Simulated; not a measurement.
# Sr2Si6N: one candidate of a structure search, part 2 of 3

Where does this trial cell of Sr2Si6N go when cell and atoms are let free?

DFT PBE, scalar-relativistic, plane waves, PAW.

### 4 A loose first relaxation

input.yaml

```yaml
crystal:
  lattice:
    - [0.0, 4.17644349, 4.17644349]
    - [4.17644349, 0.0, 4.17644349]
    - [4.17644349, 4.17644349, 0.0]
  atoms:
    - { symbol: Sr, position: [0.25, 0.25, 0.25] }
    - { symbol: Sr, position: [0.75, 0.75, 0.75] }
    - { symbol: Si, position: [0.76626456, 0.23373544, 0.23373544] }
    - { symbol: Si, position: [0.23373544, 0.76626456, 0.76626456] }
    - { symbol: Si, position: [0.23373544, 0.76626456, 0.23373544] }
    - { symbol: Si, position: [0.76626456, 0.23373544, 0.76626456] }
    - { symbol: Si, position: [0.23373544, 0.23373544, 0.76626456] }
    - { symbol: Si, position: [0.76626456, 0.76626456, 0.23373544] }
    - { symbol: "N", position: [0.0, 0.0, 0.0] }
basis:
  ecutwfc: 420
kpoints:
  mp_grid: { grid: [4, 4, 4] }
hamiltonian:
  xc: pbe
scf:
  occupations: { method: gaussian, width: 0.1 }
  lower_state_search: "off"
output:
  forces: true
  stress: true
  eigenvalues: true
relax:
  adjacent_minimum: "off"
  f_tol: 0.04
  max_steps: 70
  cell: { stress_tol: 0.4 }
```

The run is started by

```
dft run input.yaml --threads 1 --pin off --max-ram 2048MiB --backend cpu --events-out ev --progress --plain --runs-dir out
```

The log of the run:

```text
Warning: RAYON_NUM_THREADS=1 ignored (pool sized by the plan → 1); use --threads N
Engine: dft, aarch64-unknown-linux-gnu
Pseudopotentials: kind: paw
Pseudopotential: Sr, paw, valence charge 10, recommended cutoff 420 eV (normal), Sr.paw
Pseudopotential: Si, paw, valence charge 4, recommended cutoff 420 eV (normal), Si.paw
Pseudopotential: N, paw, valence charge 5, recommended cutoff 420 eV (normal), N.paw
Functional definition: PBE
  parameter kappa = 0.804
  parameter beta = 0.06672455060314922
  exchange = pbe_x(kappa = kappa, mu = beta*pi^2/3)
  correlation = pbe_c(beta = beta)
Crystal: 9 atoms, lattice volume = 145.697 Å³
Basis set: ecut = 420 eV, 2741 PW (Γ), exchange–correlation on 80×80×80 points (8 copies of the dense FFT grid, shifted against one another)
Bands: 34, of which v1, the nominal top of the filled ones, is band 25 counted from 1 (24 counted from 0)
Symmetry: 48 space group operations
Space group: Fm-3m (ITA 225), of the structure as read, at distance tolerance 5.3e-5 Å
k-points: 8 of 64
Non-local potential: Sr, projectors of the file, l = 0: 3, l = 1: 2, l = 2: 2
Non-local potential: Si, projectors of the file, l = 0: 2, l = 1: 2, l = 2: 2
Non-local potential: N, projectors of the file, l = 0: 2, l = 1: 2, l = 2: 1
PAW form: soft (Blöchl's): semilocal exchange-correlation on the pseudo side does not see the compensation charge
PAW one-centre angular grid: Sr, 110 points (default); XC on 64 Gauss nodes
PAW one-centre angular grid: Si, 110 points (default); XC on 64 Gauss nodes
PAW one-centre angular grid: N, 110 points (default); XC on 64 Gauss nodes
Initial density: superposition of atomic densities (neutral atoms: chi_scale 0, normalization atom), corrected by the library's trained network
Initial wavefunctions: pseudopotential atomic-orbital guess
Functional: x = pbe(κ = 0.804, μ = 0.2195149727645171), c = pbe(β = 0.06672455060314922)
SCF iter   1: F=—  HF=-11282.298524 eV  |F-HF|=—  |Δ(HF+E_count)|=         —  Δρ=8.84e-3  dr2=1.80e-1  ethr=1.77e-3  ⟨swp⟩=11.1  Hψ=1784  notcnv=0  defer=1
preconditioner: auto → Resta (q_TF=auto, 2.275 Å⁻¹)  ε∞=4.5  [insulator: Δε(μ)=0.177 eV  Ē_g=10.968 eV  σ=0.100 eV  W_gap=0.56  n_scr=26 (ndim 8)  ℏωp=20.6 eV  f_vac=0.000  D(μ)=7.20/eV (n_scr^D=58)  ε∞_Penn≈4.5]
SCF iter   2: F=—  HF=-11282.273397 eV  |F-HF|=—  |Δ(HF+E_count)|=   2.51e-2  Δρ=3.12e-3  dr2=2.53e-2  ethr=3.67e-4  ⟨swp⟩=1.4  Hψ=353  notcnv=0  defer=2
preconditioner: auto → Kerker (q_TF=auto, 2.275 Å⁻¹)  [metal: Δε(μ)=0.072 eV  Ē_g=10.904 eV  σ=0.100 eV  W_gap=0.36  n_scr=26 (ndim 8)  ℏωp=20.6 eV  f_vac=0.000  D(μ)=6.12/eV (n_scr^D=58)]
SCF iter   3: F=—  HF=-11282.269296 eV  |F-HF|=—  |Δ(HF+E_count)|=   4.10e-3  Δρ=7.29e-4  dr2=8.52e-4  ethr=5.17e-5  ⟨swp⟩=2.1  Hψ=331  notcnv=0  defer=2
SCF iter   4: F=—  HF=-11282.269114 eV  |F-HF|=—  |Δ(HF+E_count)|=   1.82e-4  Δρ=1.04e-4  dr2=2.06e-5  ethr=1.74e-6  ⟨swp⟩=2.1  Hψ=383  notcnv=0  defer=2
SCF iter   5: F=—  HF=-11282.269119 eV  |F-HF|=—  |Δ(HF+E_count)|=   5.81e-6  Δρ=3.01e-5  dr2=2.00e-6  ethr=4.20e-8  ⟨swp⟩=2.1  Hψ=372  notcnv=0  defer=2
SCF iter   6: F=—  HF=-11282.269119 eV  |F-HF|=—  |Δ(HF+E_count)|=   7.64e-8  Δρ=8.14e-6  dr2=1.26e-7  ethr=4.08e-9  ⟨swp⟩=2.8  Hψ=453  notcnv=0  defer=2
SCF iter   7: F=-11282.269119 eV  HF=-11282.269119 eV  |F-HF|=6.31e-9  |Δ(HF+E_count)|=   5.05e-9  Δρ=1.79e-6  dr2=1.17e-8  ethr=2.04e-10  ⟨swp⟩=10.0  Hψ=1362  notcnv=0
SCF 1 converged in 7 iterations: F = -11282.269119 eV  dr2 = 1.17e-8
relax step   1: F+E_penalty+E_count = -11282.26911930 eV  Δ(F+E_penalty+E_count) = +0.000e0 eV  max|allowed force component| = 3.051e-1 eV/Å  Δτ_max = 0.0000 Å  P = +16.555 GPa  Ω = 145.697 Å³  (7 SCF iters, dr2 threshold 1.00e-7 eV, accepted)
Crystal: 9 atoms, lattice volume = 167.562 Å³
Basis set: ecut = 420 eV, 3287 PW (Γ), exchange–correlation on 80×80×80 points (8 copies of the dense FFT grid, shifted against one another)
Initial density: handed on by an earlier stage of this run
Initial wavefunctions: those handed on with the density
iter 1 solved again at ethr=8.79e-4 eV; its pass at ethr=3.10e-3 eV (dr2=4.31e-1 eV) is discarded
SCF iter   1: F=—  HF=-11283.790369 eV  |F-HF|=—  |Δ(HF+E_count)|=         —  Δρ=9.10e-3  dr2=4.40e-1  ethr=8.79e-4  ⟨swp⟩=1.0  Hψ=1545  notcnv=0
preconditioner: auto → Resta (q_TF=auto, 2.223 Å⁻¹)  ε∞=4.3  [insulator: Δε(μ)=0.097 eV  Ē_g=10.615 eV  σ=0.100 eV  W_gap=0.50  n_scr=26 (ndim 8)  ℏωp=19.2 eV  f_vac=0.000  D(μ)=6.97/eV (n_scr^D=58)  ε∞_Penn≈4.3]
SCF iter   2: F=—  HF=-11283.696684 eV  |F-HF|=—  |Δ(HF+E_count)|=   9.37e-2  Δρ=5.99e-3  dr2=8.84e-2  ethr=8.79e-4  ⟨swp⟩=3.0  Hψ=454  notcnv=0
preconditioner: auto → Kerker (q_TF=auto, 2.223 Å⁻¹)  [metal: Δε(μ)=0.115 eV  Ē_g=10.575 eV  σ=0.100 eV  W_gap=0.46  n_scr=26 (ndim 8)  ℏωp=19.2 eV  f_vac=0.000  D(μ)=6.75/eV (n_scr^D=58)]
SCF iter   3: F=—  HF=-11283.677837 eV  |F-HF|=—  |Δ(HF+E_count)|=   1.88e-2  Δρ=2.74e-3  dr2=3.56e-2  ethr=1.81e-4  ⟨swp⟩=2.0  Hψ=481  notcnv=0
SCF iter   4: F=—  HF=-11283.667428 eV  |F-HF|=—  |Δ(HF+E_count)|=   1.04e-2  Δρ=6.21e-4  dr2=2.29e-3  ethr=7.26e-5  ⟨swp⟩=2.0  Hψ=372  notcnv=0
SCF iter   5: F=—  HF=-11283.667121 eV  |F-HF|=—  |Δ(HF+E_count)|=   3.07e-4  Δρ=1.71e-4  dr2=1.30e-4  ethr=4.68e-6  ⟨swp⟩=2.0  Hψ=361  notcnv=0
SCF iter   6: F=—  HF=-11283.667123 eV  |F-HF|=—  |Δ(HF+E_count)|=   2.15e-6  Δρ=5.26e-5  dr2=8.75e-6  ethr=2.64e-7  ⟨swp⟩=2.0  Hψ=372  notcnv=0
SCF iter   7: F=-11283.667122 eV  HF=-11283.667122 eV  |F-HF|=6.26e-8  |Δ(HF+E_count)|=   9.95e-7  Δρ=9.58e-6  dr2=2.18e-7  ethr=1.84e-9  ⟨swp⟩=7.4  Hψ=1495  notcnv=0
the search or the solves at the SCF's close seem to have found levels that the self-consistency loop had missed (the run counts 1). By its estimate they hold under 1e-12 electrons; where the run keeps them, the occupations were computed again with them
SCF 2 converged in 7 iterations: F = -11283.667122 eV  dr2 = 2.18e-7
relax step   2: F+E_penalty+E_count = -11283.66712222 eV  Δ(F+E_penalty+E_count) = -1.398e0 eV  max|allowed force component| = 1.478e-1 eV/Å  Δτ_max = 0.0660 Å  P = +5.342 GPa  Ω = 167.562 Å³  energy of the carried Pulay correction = -9.762e-3 eV  (7 SCF iters, dr2 threshold 9.00e-7 eV, accepted)
Crystal: 9 atoms, lattice volume = 184.509 Å³
Basis set: ecut = 420 eV, 3695 PW (Γ), exchange–correlation on 80×80×80 points (8 copies of the dense FFT grid, shifted against one another)
iter 1 solved again at ethr=3.65e-4 eV; its pass at ethr=3.10e-3 eV (dr2=1.79e-1 eV) is discarded
SCF iter   1: F=—  HF=-11284.095701 eV  |F-HF|=—  |Δ(HF+E_count)|=         —  Δρ=5.80e-3  dr2=1.85e-1  ethr=3.65e-4  ⟨swp⟩=1.4  Hψ=1549  notcnv=0
preconditioner: auto → Kerker (q_TF=auto, 2.187 Å⁻¹)  [metal: Δε(μ)=0.063 eV  Ē_g=10.084 eV  σ=0.100 eV  W_gap=0.32  n_scr=26 (ndim 8)  ℏωp=17.9 eV  f_vac=0.000  D(μ)=8.67/eV (n_scr^D=64)]
SCF iter   2: F=—  HF=-11284.063405 eV  |F-HF|=—  |Δ(HF+E_count)|=   3.23e-2  Δρ=3.29e-3  dr2=5.78e-2  ethr=3.65e-4  ⟨swp⟩=1.6  Hψ=301  notcnv=0
SCF iter   3: F=—  HF=-11284.047469 eV  |F-HF|=—  |Δ(HF+E_count)|=   1.59e-2  Δρ=2.23e-3  dr2=1.68e-2  ethr=1.18e-4  ⟨swp⟩=2.0  Hψ=440  notcnv=0
SCF iter   4: F=—  HF=-11284.043812 eV  |F-HF|=—  |Δ(HF+E_count)|=   3.66e-3  Δρ=3.92e-4  dr2=4.23e-4  ethr=3.42e-5  ⟨swp⟩=2.0  Hψ=405  notcnv=0
SCF iter   5: F=—  HF=-11284.043732 eV  |F-HF|=—  |Δ(HF+E_count)|=   8.05e-5  Δρ=1.27e-4  dr2=5.39e-5  ethr=8.63e-7  ⟨swp⟩=2.0  Hψ=405  notcnv=0
SCF iter   6: F=—  HF=-11284.043724 eV  |F-HF|=—  |Δ(HF+E_count)|=   7.74e-6  Δρ=2.92e-5  dr2=3.06e-6  ethr=1.10e-7  ⟨swp⟩=2.0  Hψ=448  notcnv=0
SCF iter   7: F=-11284.043725 eV  HF=-11284.043724 eV  |F-HF|=7.41e-8  |Δ(HF+E_count)|=   3.72e-7  Δρ=6.90e-6  dr2=2.45e-7  ethr=1.84e-9  ⟨swp⟩=8.5  Hψ=1284  notcnv=0
SCF 3 converged in 7 iterations: F = -11284.043725 eV  dr2 = 2.45e-7
relax step   3: F+E_penalty+E_count = -11284.04372455 eV  Δ(F+E_penalty+E_count) = -3.766e-1 eV  max|allowed force component| = 1.759e-1 eV/Å  Δτ_max = 0.0625 Å  P = +0.954 GPa  Ω = 184.509 Å³  energy of the carried Pulay correction = -1.645e-2 eV  (7 SCF iters, dr2 threshold 9.00e-7 eV, accepted)
Crystal: 9 atoms, lattice volume = 191.808 Å³
Basis set: ecut = 420 eV, 3719 PW (Γ), exchange–correlation on 80×80×80 points (8 copies of the dense FFT grid, shifted against one another)
iter 1 solved again at ethr=8.13e-5 eV; its pass at ethr=3.10e-3 eV (dr2=3.98e-2 eV) is discarded
SCF iter   1: F=—  HF=-11284.093068 eV  |F-HF|=—  |Δ(HF+E_count)|=         —  Δρ=2.84e-3  dr2=4.04e-2  ethr=8.13e-5  ⟨swp⟩=1.0  Hψ=1541  notcnv=0
preconditioner: auto → Kerker (q_TF=auto, 2.173 Å⁻¹)  [metal: Δε(μ)=0.067 eV  Ē_g=10.084 eV  σ=0.100 eV  W_gap=0.34  n_scr=26 (ndim 8)  ℏωp=17.6 eV  f_vac=0.000  D(μ)=7.95/eV (n_scr^D=58)]
SCF iter   2: F=—  HF=-11284.086159 eV  |F-HF|=—  |Δ(HF+E_count)|=   6.91e-3  Δρ=1.49e-3  dr2=1.24e-2  ethr=8.13e-5  ⟨swp⟩=2.0  Hψ=347  notcnv=0
SCF iter   3: F=—  HF=-11284.082802 eV  |F-HF|=—  |Δ(HF+E_count)|=   3.36e-3  Δρ=9.69e-4  dr2=3.80e-3  ethr=2.54e-5  ⟨swp⟩=2.0  Hψ=394  notcnv=0
SCF iter   4: F=—  HF=-11284.081916 eV  |F-HF|=—  |Δ(HF+E_count)|=   8.86e-4  Δρ=2.09e-4  dr2=2.08e-4  ethr=7.75e-6  ⟨swp⟩=2.0  Hψ=374  notcnv=0
SCF iter   5: F=—  HF=-11284.081844 eV  |F-HF|=—  |Δ(HF+E_count)|=   7.11e-5  Δρ=6.71e-5  dr2=2.19e-5  ethr=4.24e-7  ⟨swp⟩=2.0  Hψ=375  notcnv=0
SCF iter   6: F=—  HF=-11284.081850 eV  |F-HF|=—  |Δ(HF+E_count)|=   5.96e-6  Δρ=3.65e-5  dr2=3.96e-6  ethr=4.47e-8  ⟨swp⟩=2.0  Hψ=414  notcnv=0
SCF iter   7: F=-11284.081851 eV  HF=-11284.081851 eV  |F-HF|=8.26e-8  |Δ(HF+E_count)|=   4.48e-7  Δρ=6.11e-6  dr2=1.34e-7  ethr=1.84e-9  ⟨swp⟩=7.9  Hψ=1237  notcnv=0
SCF 4 converged in 7 iterations: F = -11284.081851 eV  dr2 = 1.34e-7
relax step   4: F+E_penalty+E_count = -11284.08185093 eV  Δ(F+E_penalty+E_count) = -3.813e-2 eV  max|allowed force component| = 2.844e-2 eV/Å  Δτ_max = 0.0321 Å  P = -0.108 GPa  Ω = 191.808 Å³  energy of the carried Pulay correction = -1.912e-2 eV  (7 SCF iters, dr2 threshold 9.00e-7 eV, accepted)
Basis set: ecut = 420 eV, 3719 PW (Γ), exchange–correlation on 90×90×90 points (8 copies of the dense FFT grid, shifted against one another)
Initial wavefunctions: pseudopotential atomic-orbital guess (no wavefunctions were taken with the density)
iter 1 solved again at ethr=2.03e-6 eV; its pass at ethr=3.10e-3 eV (dr2=9.96e-4 eV) is discarded
SCF iter   1: F=—  HF=-11284.159730 eV  |F-HF|=—  |Δ(HF+E_count)|=         —  Δρ=1.12e-3  dr2=6.38e-4  ethr=2.03e-6  ⟨swp⟩=3.0  Hψ=2398  notcnv=0
preconditioner: auto → Kerker (q_TF=auto, 2.173 Å⁻¹)  [metal: Δε(μ)=0.076 eV  Ē_g=10.100 eV  σ=0.100 eV  W_gap=0.38  n_scr=26 (ndim 8)  ℏωp=17.6 eV  f_vac=0.000  D(μ)=7.76/eV (n_scr^D=58)]
SCF iter   2: F=—  HF=-11284.160039 eV  |F-HF|=—  |Δ(HF+E_count)|=   3.09e-4  Δρ=5.17e-4  dr2=1.24e-4  ethr=1.30e-6  ⟨swp⟩=2.0  Hψ=449  notcnv=0
SCF iter   3: F=—  HF=-11284.160179 eV  |F-HF|=—  |Δ(HF+E_count)|=   1.41e-4  Δρ=2.55e-4  dr2=1.91e-5  ethr=2.53e-7  ⟨swp⟩=2.0  Hψ=342  notcnv=0
SCF iter   4: F=—  HF=-11284.160235 eV  |F-HF|=—  |Δ(HF+E_count)|=   5.59e-5  Δρ=6.48e-6  dr2=6.53e-8  ethr=3.90e-8  ⟨swp⟩=2.0  Hψ=444  notcnv=0
SCF iter   5: F=—  HF=-11284.160336 eV  |F-HF|=—  |Δ(HF+E_count)|=   1.01e-4  Δρ=1.50e-6  dr2=5.94e-9  ethr=1.18e-11  ⟨swp⟩=7.9  Hψ=1269  notcnv=0
SCF iter   6: F=-11284.160336 eV  HF=-11284.160336 eV  |F-HF|=3.26e-10  |Δ(HF+E_count)|=   3.31e-9  Δρ=4.69e-7  dr2=1.23e-9  ethr=1.18e-11  ⟨swp⟩=4.4  Hψ=814  notcnv=0
SCF 5 converged in 6 iterations: F = -11284.160336 eV  dr2 = 1.23e-9
relax step   5: F+E_penalty+E_count = -11284.16033640 eV  Δ(F+E_penalty+E_count) = -7.849e-2 eV  max|allowed force component| = 2.521e-2 eV/Å  Δτ_max = 0.0000 Å  P = +0.362 GPa  Ω = 191.808 Å³  stress off target by 3.62e-1 GPa  SCF on the basis re-selected at this cell (its energy is not comparable with the rows above)  (6 SCF iters)
basis re-selected at this cell: Δ(F+E_penalty+E_count) = -7.849e-2 eV, ΔP = +0.470 GPa vs the last step (what re-selecting the basis moved, of the pressure what is left beyond the Pulay correction that the steps carried, after the strain that the cell walked since its last selection, with what the two solves' SCF thresholds leave and, on support functions, any second-order correction that the steps lacked; it is no measure of the basis error at this ecutwfc). The dense FFT grid was sized anew with the basis: this SCF ran on 45×45×45 points, the steps before it on 40×40×40, so part of this shift can come from that change (see relax.cell in the input reference). This SCF's stress stands 3.62e-1 GPa from its target on what of the cell is left free (relax.cell.stress_tol is 4.00e-1 GPa) and its largest allowed force component is 2.52e-2 eV/Å (relax.f_tol is 4.00e-2 eV/Å): within both
SCF converged after 6 iterations
Free energy (F): -11284.160336 eV
Harris-Foulkes:  -11284.160336 eV  (|F-HF|=3.26e-10)
Internal energy: -11284.121763 eV  (E = F + TS)
E sigma→0 (E₀):  -11284.141050 eV
Entropy (-TS):   -0.038574 eV (-4.286 meV/atom)
Fermi energy:    7.443310 eV
--- Per-component energies (eV) ---
  E_band       = -153.306514
  E_kinetic    = 859.968840
  E_local      = -1940.475068  (includes V_loc(G=0)·N_el)
  E_nonlocal   = 603.219565
  E_hartree    = 557.038078
  E_xc         = -736.679677
  E_vxc        = -679.152438  (∫ρ·V_xc dr)
  E_paw        = -8588.798349  (= ΣΔE_a)
  E_vpaw       = -110.944435  (= ΣTr[D̂ρ^β])
  E_aug_tail   = 0.000134  (compensation charges beyond the density's cutoff)
  E_ewald      = -2038.395286
  E_smearing   = -0.038574  (= −TS)
  E_closure    = 0.000000  (closes the sum)
  Σ components = -11284.160336   (vs F -11284.160336, Δ=0.00e0)
--- Forces (eV/Å), atoms counted from 1 ---
  atom   1  Sr    -0.00000000    -0.00000000    -0.00000000
  atom   2  Sr     0.00000000     0.00000000     0.00000000
  atom   3  Si    -0.02521448     0.00000000     0.00000000
  atom   4  Si     0.02521448    -0.00000000    -0.00000000
  atom   5  Si     0.00000000    -0.02521448     0.00000000
  atom   6  Si     0.00000000     0.02521448     0.00000000
  atom   7  Si     0.00000000     0.00000000    -0.02521448
  atom   8  Si    -0.00000000    -0.00000000     0.02521448
  atom   9  N     -0.00000000     0.00000000     0.00000000
  max |Σ_I F_I| component: 5.20e-17 eV/Å
--- Stress (GPa, compression-positive) ---
        0.362383       0.000000       0.000000
        0.000000       0.362383       0.000000
        0.000000       0.000000       0.362383
  P = ⅓ Tr σ = 0.3624 GPa (3.624 kbar)
--- Band table (eV; the first three rows and the last of 8) ---
  k-point 0: bands = ["-27.0601", "-27.0524", "-11.1568", "-9.2378", "-9.2378", "-9.2378", "-9.1723", "-9.1723", "-9.1723", "-2.5529", "-2.5529", "-2.5529", "-0.8088", "2.2735", "2.2735", "3.4009", "3.4009", "3.4009", "4.2453", "4.2453", "4.2453", "6.7084", "7.3503", "7.3503", "7.3503", "8.9580", "8.9580", "8.9580", "9.7084", "10.5181", "10.5181", "10.5181", "10.8133", "10.8133"]
  k-point 1: bands = ["-27.0589", "-27.0535", "-11.1633", "-9.2345", "-9.2303", "-9.2303", "-9.1836", "-9.1836", "-9.1719", "-2.6889", "-2.5338", "-2.5338", "-0.3017", "2.0313", "2.0313", "2.6896", "3.8581", "3.8581", "4.1527", "4.4321", "4.4321", "6.5460", "7.3895", "7.3895", "7.6288", "7.6543", "7.6543", "9.1464", "10.2308", "10.4486", "10.4486", "10.9132", "10.9132", "11.1617"]
  k-point 2: bands = ["-27.0562", "-27.0562", "-11.1697", "-9.2174", "-9.2127", "-9.2127", "-9.2051", "-9.2051", "-9.1858", "-2.7779", "-2.5148", "-2.5148", "0.3035", "1.8761", "1.8761", "1.9816", "4.1553", "4.2531", "4.2531", "4.6939", "4.6939", "5.7755", "6.5482", "6.5482", "8.4171", "8.4171", "8.6694", "8.6694", "8.7921", "9.4139", "10.6653", "10.9166", "11.1172", "11.2963"]
  k-point 7: bands = ["-27.0561", "-27.0561", "-11.1744", "-9.2773", "-9.2287", "-9.2135", "-9.2135", "-9.1539", "-9.1514", "-2.6557", "-2.6557", "-2.5357", "0.8155", "1.0294", "2.2423", "2.8949", "2.8949", "4.0253", "4.4522", "4.4522", "5.1393", "6.7881", "6.7881", "7.1748", "7.2232", "7.4303", "7.4303", "8.3795", "9.3308", "10.1473", "10.1473", "10.2050", "10.8554", "11.5722"]
--- Relaxed structure (4 steps of the walk, 4 accepted, 1 SCFs on fresh bases) ---
  F+E_penalty+E_count = -11284.16033640 eV   max|allowed force component| = 2.521e-2 eV/Å   (the final SCF, on the basis selected at the relaxed cell)
  cell:  # Å, volume = 191.8077 Å³
    - [-2.5476860164477956e-33, 4.577327700831753, 4.577327700831753]
    - [4.577327700831753, -3.2164535957653416e-34, 4.577327700831753]
    - [4.577327700831753, 4.577327700831753, -2.7292086451197002e-33]
  atoms:
    - { symbol: Sr, position: [0.24999999999999997, 0.24999999999999997, 0.24999999999999997] }
    - { symbol: Sr, position: [0.7499999999999998, 0.7499999999999998, 0.7499999999999998] }
    - { symbol: Si, position: [0.7854990219396457, 0.21450097806035417, 0.21450097806035423] }
    - { symbol: Si, position: [0.21450097806035429, 0.7854990219396456, 0.7854990219396456] }
    - { symbol: Si, position: [0.21450097806035417, 0.7854990219396457, 0.21450097806035423] }
    - { symbol: Si, position: [0.7854990219396456, 0.21450097806035429, 0.7854990219396456] }
    - { symbol: Si, position: [0.21450097806035417, 0.21450097806035417, 0.7854990219396457] }
    - { symbol: Si, position: [0.7854990219396456, 0.7854990219396456, 0.21450097806035429] }
    - { symbol: N, position: [3.6920801796614194e-19, -3.6111186457260672e-34, -3.6920801796614204e-19] }
```

Run time: 14 s. Hardware: 1 thread of Arm Neoverse V2, shared host; peak memory 0.43 GiB.

The steps of the relaxation:

| step | energy from step 1 (eV/cell) | largest force component (eV/Å) | pressure (GPa) | volume (Å³) |
| --- | --- | --- | --- | --- |
| 1 | 0.0000 | 0.3051 | 16.56 | 145.70 |
| 2 | -1.3980 | 0.1478 | 5.34 | 167.56 |
| 3 | -1.7746 | 0.1759 | 0.95 | 184.51 |
| 4 | -1.8127 | 0.0284 | -0.11 | 191.81 |
| 5 | -1.8912 | 0.0252 | 0.36 | 191.81 |

Step 1 is the start. Step 5 repeats the geometry before it on a plane-wave basis chosen anew for that cell, so its energy need not be comparable with the rows above.

Lengths and angles in the start's conventional setting:

|  | before | after | change |
| --- | --- | --- | --- |
| a (Å) | 8.353 | 9.155 | +9.6 % |
| b (Å) | 8.353 | 9.155 | +9.6 % |
| c (Å) | 8.353 | 9.155 | +9.6 % |
| volume (Å³/atom) | 16.19 | 21.31 | +31.6 % |
| shortest distance (Å) | 1.952 | 1.964 | +0.6 % |
| space group (0.01 Å) | Fm-3m | Fm-3m | same |

The run keeps the 48 symmetry operations of the start, so it could not have lowered the symmetry.

### 5 Spin check on a coarse mesh

input.yaml

```yaml
crystal:
  lattice:
    - [0.0, 4.5773277008, 4.5773277008]
    - [4.5773277008, 0.0, 4.5773277008]
    - [4.5773277008, 4.5773277008, 0.0]
  atoms:
    - { symbol: Sr, position: [0.25, 0.25, 0.25] }
    - { symbol: Sr, position: [0.75, 0.75, 0.75] }
    - { symbol: Si, position: [0.7854990219, 0.2145009781, 0.2145009781] }
    - { symbol: Si, position: [0.2145009781, 0.7854990219, 0.7854990219] }
    - { symbol: Si, position: [0.2145009781, 0.7854990219, 0.2145009781] }
    - { symbol: Si, position: [0.7854990219, 0.2145009781, 0.7854990219] }
    - { symbol: Si, position: [0.2145009781, 0.2145009781, 0.7854990219] }
    - { symbol: Si, position: [0.7854990219, 0.7854990219, 0.2145009781] }
    - { symbol: "N", position: [0.0, 0.0, 0.0], spin: 1.0 }
basis:
  ecutwfc: 420
kpoints:
  mp_grid: { grid: [4, 4, 4] }
hamiltonian:
  xc: pbe
scf:
  occupations: { method: gaussian, width: 0.1 }
  lower_state_search: "off"
output:
  forces: true
  stress: true
  eigenvalues: true
  populations: true
magnetization:
  spin_polarized: true
```

The run is started by

```
dft run input.yaml --threads 1 --pin off --max-ram 2048MiB --backend cpu --events-out ev --progress --plain --runs-dir out
```

The log of the run, cut to the lines that bear on the results:

```text
[...]
SCF converged after 16 iterations
Magnetization: -0.0000 μB (24.5000 up, 24.5000 down)
Absolute magnetization: 0.0000 μB (∫|ρ↑−ρ↓|, with the PAW one-centre terms)
Spin contamination: 0.0000 ħ² per cell (⟨S²⟩ above its minimum at these occupations)
[...]
Free energy (F): -11284.160336 eV
[...]
E sigma→0 (E₀):  -11284.141049 eV
Entropy (-TS):   -0.038574 eV (-4.286 meV/atom)
Fermi energy:    7.443306 eV
[...]
--- Band table (eV; the first three rows and the last of 16) ---
[...]
--- Löwdin populations: 9 sites ---
  site symbol       q [e]    m [muB]
     0     Sr      8.3480    -0.0000
     1     Sr      8.3480    -0.0000
     2     Si      4.2405    -0.0000
     3     Si      4.2405    -0.0000
     4     Si      4.2405    -0.0000
     5     Si      4.2405    -0.0000
     6     Si      4.2405    -0.0000
     7     Si      4.2405    -0.0000
     8      N      5.8178    -0.0000
  spilling = 0.021292 (of n_electrons = 49.000000)
```

It took 11 s on 1 thread of Arm Neoverse V2, shared host; peak memory 0.47 GiB.

Per atom:

| atom | Löwdin electrons |
| --- | --- |
| Sr1 | 8.35 |
| Sr2 | 8.35 |
| Si3 | 4.24 |
| Si4 | 4.24 |
| Si5 | 4.24 |
| Si6 | 4.24 |
| Si7 | 4.24 |
| Si8 | 4.24 |
| N9 | 5.82 |

The Löwdin counts miss 1.04 of the 49 electrons, which the atomic orbitals do not span, so they are no charges.

The same cell is solved with trial moments on N. The largest site moment that stays is 0.00 μB and the cell's total 0.00 μB. The workflow keeps spin only above 0.25 μB on a site, so the next run goes without spin.

[end of part 2 of 3]
